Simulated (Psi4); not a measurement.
# I2 (iodine): CASSCF(10,10)/def2-SVP (density fitting, core potential, density fitting for correlation, nat orbs yes, sweep point 7)

We compute a single-point energy of I2 (iodine). 

The results are computed with Psi4 1.11.

4 further runs of the same task are left out: 2 that didn't finish, 2 set aside as unsound or not needed.

**What is known from experiment.**

Time-resolved x-ray scattering from vapour at about 373 K and 50 Torr, pumped at 520 nm, gives an I–I separation of $2.3 \pm 0.4$ Å at the start of dissociation, against a known value quoted as 2.666 Å [1]. For the excited B state the same experiment gives an equilibrium separation of $3.7 \pm 0.1$ Å, in line with the range of about 3.6–3.8 Å expected for the vibrational levels involved [1]. This is not the potential minimum, which lies near 3.0 Å. The B-state beat appears at an angular frequency of $11.6 \pm 1.1$ rad/ps [1], or roughly 60 cm$^{-1}$, about half the harmonic wavenumber of that state.

Emission bands from a discharge have a mean spacing of 210 cm$^{-1}$, matching an earlier ground-state vibrational interval [2]. This is an anharmonic spacing, not the harmonic wavenumber; anharmonicity puts even the fundamental about 1 cm$^{-1}$ below the harmonic value.

Two B–X lines, measured against a frequency comb and corrected for pressure and power shifts, have $a_1$ hyperfine components at $576\,280\,542\,700.5$ kHz for P(34) 39-0 and $576\,292\,529\,065.3$ kHz for R(36) 39-0, each known to about 5 kHz [4]. Because they end on $v'=39$, they lie roughly 0.4 eV above the energy between the two potential minima.

Hyperfine fits give the iodine quadrupole coupling as a difference, $\Delta eQq$, B state minus X state:

- R(37) 16-1: $1935.034 \pm 0.002$ MHz [3]
- P(33) 16-1: $1935.059 \pm 0.003$ MHz [3]
- R(101) 17-1: $1933.277 \pm 0.002$ MHz [3]
- P(131) 18-1: $1931.596 \pm 0.003$ MHz [3]
- P(34) 39-0: $1898.753 \pm 0.003$ MHz [4]
- R(36) 39-0: $1898.719 \pm 0.004$ MHz [4]

These belong to different rovibrational levels, so their spread is not experimental scatter. The corresponding difference in the scalar spin–spin constant is $-9.1 \pm 0.2$ kHz for P(34) 39-0 [4].

Sources

[1] "Characterizing dissociative motion in time-resolved x-ray scattering from gas-phase diatomic molecules" (2019, arXiv:1902.01972)
[2] "Description and Analysis of the First Spectrum of Iodine" (1959, doi:10.6028/Jres.063A.001)
[3] "Absolute frequency measurements and hyperfine structures of the molecular iodine transitions at 578 nm" (2016, arXiv:1603.07416)
[4] "Measurement of transition frequencies and hyperfine constants of molecular iodine at 520.2 nm" (2024, arXiv:2409.16522)

The runs below aren't set against these values.

### Step 1. The system as given

The species is I2 (2 atoms), meant as a singlet with charge 0. As SMILES, `II`. The coordinates come from a PBE0-D4/def2-TZVP relaxation.

Bond lengths: I1–I2 2.656 Å.

### Step 2. The energy at CASSCF(10,10)/def2-SVP (density fitting, core potential, density fitting for correlation, nat orbs yes, sweep point 7)

File job.dat:

```
memory 1600 MB

molecule {
  I      0.00000000     0.00000000     0.00880612
  I      0.00000000     0.00000000     5.02733290
  units au
  symmetry c1
}

set globals {
  basis def2-SVP
  reference rhf
  puream true
  scf_type df
  restricted_docc [20]
  active [10]
  mcscf_type df
  mcscf_maxiter 80
  mcscf_r_convergence 0.0001
  mcscf_e_convergence 1e-06
  nat_orbs true
}

energy("casscf")
```

Launch:

```
$ psi4 -i job.dat -o job.out -n 1
```

job.out:

```text
[...]
    !!!  WARNING: ECP capability is in beta. Please check occupations closely.  !!!
[...]
  Running in c1 symmetry.
[...]
  Nuclear repulsion =  124.538540372200615
[...]
  Multiplicity = 1
[...]
  Nalpha       = 25
  Nbeta        = 25
[...]
    Number of basis functions: 52
[...]
   @DF-RHF iter   1:  -593.19282344822443   -6.74980e+00   8.37447e-03 ADIIS/DIIS
[...]
   @DF-RHF iter  10:  -593.31601340321822   -4.20641e-12   2.41098e-09 DIIS
[...]
    Orbital Energies [Eh]
    ---------------------
    Doubly Occupied:
       1A     -7.769282     2A     -7.769251     3A     -5.628758
       4A     -5.628508     5A     -5.611669     6A     -5.611669
       7A     -5.611633     8A     -5.611633     9A     -2.326687
      10A     -2.320964    11A     -2.318119    12A     -2.318119
      13A     -2.316236    14A     -2.316236    15A     -2.299790
      16A     -2.299790    17A     -2.299645    18A     -2.299645
      19A     -0.967580    20A     -0.844009    21A     -0.471945
      22A     -0.440377    23A     -0.440377    24A     -0.360425
      25A     -0.360425
[...]
      Warning! Maxstep = 0.53, scaling to 0.50
   @DF-MCSCF  2:   -593.361381224786   -6.8586e-03  8.39e-04  1.06e-06    9    1  TS
[...]
   @DF-MCSCF Final Energy: -593.362543169855371
[...]
   ==> Energetics <==
    SCF energy =         -593.316013403218221
    Total MCSCF energy = -593.362543169855371
[...]
 Multipole Moments:
 ------------------------------------------------------------------------------------
     Multipole            Electronic (a.u.)      Nuclear  (a.u.)        Total (a.u.)
 ------------------------------------------------------------------------------------
 L = 1.  Multiply by 2.5417464519 to convert [e a0] to [Debye]
 Dipole X            :          0.0000000            0.0000000            0.0000000
 Dipole Y            :         -0.0000000            0.0000000           -0.0000000
 Dipole Z            :          0.0000000            0.0000000            0.0000000
 Magnitude           :                                                    0.0000000
[...]
```

Run time: 30 s. Hardware: 1 thread of Intel Xeon at 2.70GHz, shared host; peak memory 0.25 GiB.

### Step 3. Results

Level: CASSCF(10,10)/def2-SVP (density fitting, core potential, density fitting for correlation, nat orbs yes, sweep point 7).

```
                          quantity          value
                      total energy  -593.36254 Eh
dipole moment (correlated density)         0.00 D
```
